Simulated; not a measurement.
**WNH2+ (septet): correlated methods under varied settings**

What do other methods and options give for WNH2+ (septet) at this geometry, and how long do they take?

Program: an electronic-structure code, Gaussian basis. Level of theory: the settings change from run to run. These are calculated values, not measurements.

30 further runs of the same task are left out: 8 for a known fault of the program, 9 that didn't finish, 13 set aside as unsound or not needed. Runs told in other sessions of the task aren't counted.

## 1. The system

The geometry is a PBE0/def2-TZVP stationary point (not a proven minimum) of the parent state, kept for this charge and spin. No spin-orbit coupling is included. Elements past krypton take def2 core potentials.

4 atoms, charge 1, spin multiplicity 7.

Atoms are counted from 1 here; the program's logs count them from 0.

Bond lengths: W1–N2 1.963 Å, N2–H3 1.010 Å, N2–H4 1.010 Å. Angles: W1–N2–H3 124.3°, W1–N2–H4 124.3°, H3–N2–H4 111.3°.

Coordinates:

```xyz
4

W     0.0000    0.0000    0.1631
N     0.0000    0.0000   -1.7994
H     0.0000    0.8338   -2.3690
H     0.0000   -0.8338   -2.3690
```

## 2. CISD/def2-SVP

Contents of in.yaml:

```yaml
crystal:
  periodic: [false, false, false]
  atoms:
    - {symbol: W, position_ang: [0.000000, 0.000000, 0.163075]}
    - {symbol: N, position_ang: [0.000000, 0.000000, -1.799428]}
    - {symbol: H, position_ang: [0.000000, 0.833754, -2.369029]}
    - {symbol: H, position_ang: [0.000000, -0.833754, -2.369029]}
basis:
  gaussian: {orbitals: def2-SVP}
total_charge: 1
magnetization: {spin_polarized: false, initial_magnetization: 6}
correlation: {active_space: {ras: {orbitals: [3, 6, 42], electrons: 12, max_holes: 2, max_particles: 2}, fixed_orbitals: true}}
scf: {lower_state_search: off}
```

Run with:

```bash
> dft run in.yaml --threads 1 --pin off --events-out ev --progress --plain --max-ram 2393MiB
```

Log:

```text
Functional definition: HF
  name "HF"
  cite "Fock, Z. Phys. 61, 126 (1930) doi:10.1007/BF01340294"
  parent pbe
  exchange = exact_x
  correlation = 0
these checks for a lower state are left out or cut short: stability, starts, cluster_reference, orbital_swaps, neighbouring_geometries, increment
565 factors; integrals over basis functions are off by at most 1.1e-3 eV
mean field evaluation 1: about -3308.3550 eV, gradient 2.8e1 eV
mean field evaluation 2: about -3308.3616 eV, gradient 2.8e1 eV
mean field evaluation 4: about -3310.2976 eV, gradient 2.7e0 eV
mean field evaluation 8: about -3310.3264 eV, gradient 8.4e-4 eV
mean field -3310.32637511 eV, -121.6522504654 hartree, gradient 2.8e-6 eV, S^2 12.000000; 0 other end points of the search recorded, 0 dependent functions left out
reference -3310.32637511 eV, -121.6522504654 hartree; 14, 8 occupied and 42, 48 virtual orbitals, 565 factors
state -3316.03043549 eV, -121.8618708181 hartree
Total energy: -3316.03043549 eV, -121.8618708181 hartree
Checks for a lower state left out: stability, starts, cluster_reference, orbital_swaps, neighbouring_geometries, increment
```

It took 36 s on 1 thread of AMD EPYC 7R43, shared host.

From the report: 347,808 determinants.

## 3. MP2 on ROHF/def2-SVP

in.yaml: that of step 2 with these lines changed.

```diff
@@ -11,3 +11,4 @@
 magnetization: {spin_polarized: false, initial_magnetization: 6}
-correlation: {active_space: {ras: {orbitals: [3, 6, 42], electrons: 12, max_holes: 2, max_particles: 2}, fixed_orbitals: true}}
-scf: {lower_state_search: off}
+correlation: {method: mp2, electrons: outside_noble_gas}
+scf: {lower_state_search: full}
+output: {forces: true}
```

Same command.

Log (excerpt; [...] marks lines left out):

```text
Functional definition: HF
  name "HF"
  cite "Fock, Z. Phys. 61, 126 (1930) doi:10.1007/BF01340294"
  parent pbe
[...]
565 factors; integrals over basis functions are off by at most 1.1e-3 eV
[...]
mean field -3310.32637511 eV, -121.6522504654 hartree, gradient 2.8e-6 eV, S^2 12.000000; 8 other end points of the search recorded, 0 dependent functions left out
[...]
5 core orbitals not correlated: weight in the atoms' cores, before any rotation towards them, 0.994 or more for the frozen orbitals, at most 0.003 for the correlated occupied ones
reference -3310.32637511 eV, -121.6522504654 hartree; 9, 3 occupied and 42, 48 virtual orbitals, 565 factors
second order -5.31081084 eV of doubles, -0.07131104 eV of singles
[...]
Total energy: -3315.70849699 eV, -121.8500397966 hartree
Atom 0 at     0.000000     0.000000     0.163075 Å, force    -0.000000     0.000000     5.502440 eV/Å
Atom 1 at     0.000000     0.000000    -1.799428 Å, force     0.000000     0.000000    -4.000138 eV/Å
Atom 2 at     0.000000     0.833754    -2.369029 Å, force    -0.000000     0.619001    -0.751151 eV/Å
Atom 3 at     0.000000    -0.833754    -2.369029 Å, force     0.000000    -0.619001    -0.751151 eV/Å
Dipole moment:     0.000000     0.000000    -0.773522 e Å
```

It took 2.5 s on 1 thread of AMD EPYC 7R43, shared host.

## 4. CCSD(T) on ROHF/def2-SVP

in.yaml: that of step 3 with these lines changed.

```diff
@@ -11,4 +11,3 @@
 magnetization: {spin_polarized: false, initial_magnetization: 6}
-correlation: {method: mp2, electrons: outside_noble_gas}
-scf: {lower_state_search: full}
-output: {forces: true}
+correlation: {method: ccsd_t, electrons: outside_noble_gas}
+accuracy: high
```

Same command.

Log (excerpt; [...] marks lines left out):

```text
Functional definition: HF
  name "HF"
  cite "Fock, Z. Phys. 61, 126 (1930) doi:10.1007/BF01340294"
  parent pbe
[...]
1224 factors; integrals over basis functions are off by at most 3.0e-9 eV
[...]
mean field -3310.32643649 eV, -121.6522527213 hartree, gradient 5.7e-8 eV, S^2 12.000000; 3 other end points of the search recorded, 0 dependent functions left out
determinant -3310.32643649 eV, -121.6522527213 hartree, with singles and doubles -3316.36188759 eV, -121.8740514581 hartree
determinant -3308.42754847 eV, -121.5824698735 hartree, with singles and doubles -3314.28712050 eV, -121.7978051739 hartree
determinant -3307.97543557 eV, -121.5658550309 hartree, with singles and doubles -3313.77666188 eV, -121.7790461656 hartree
determinant -3307.71867795 eV, -121.5564193623 hartree, with singles and doubles -3313.55183521 eV, -121.7707839377 hartree
5 core orbitals not correlated: weight in the atoms' cores, before any rotation towards them, 0.994 or more for the frozen orbitals, at most 0.003 for the correlated occupied ones
reference -3310.32643649 eV, -121.6522527213 hartree; 9, 3 occupied and 42, 48 virtual orbitals, 1224 factors
second order -5.31080296 eV of doubles, -0.07131017 eV of singles
cycle   1  -6.03583201 eV  change   -3.8e-4 eV  update   6.8e-4
[...]
cycle  21  -6.03605674 eV  change   5.2e-10 eV  update  6.5e-10
perturbative correction -0.11221774 eV, -0.0041239257 hartree
Total energy: -3316.47471096 eV, -121.8781976407 hartree
```

Wall time 11 s (1 thread of AMD EPYC 7R43, shared host); peak memory 0.3 GiB.

From the report: correlation -6.1483 eV; T1 0.014; largest double amplitude 0.03.

## 5. All runs side by side

```csv
level,correlated,functions,energy (eV),time
CISD/def2-SVP,outside noble gas,56,-3316.0304,36 s
MP2 on ROHF/def2-SVP,outside noble gas,56,-3315.7085,2.5 s
CCSD(T) on ROHF/def2-SVP,outside noble gas,56,-3316.4747,11 s
```

## 6. Results

| quantity | value |
| --- | --- |
| runs | 3 |
| quickest | MP2 on ROHF/def2-SVP, 2.5 s |
| slowest | CISD/def2-SVP, 36 s |

**Reading.** Total energies in different bases, with other cores or another treatment of relativity can't be set against each other. CISD/def2-SVP took 14 times as long as MP2 on ROHF/def2-SVP; the jobs differ in more than the method.
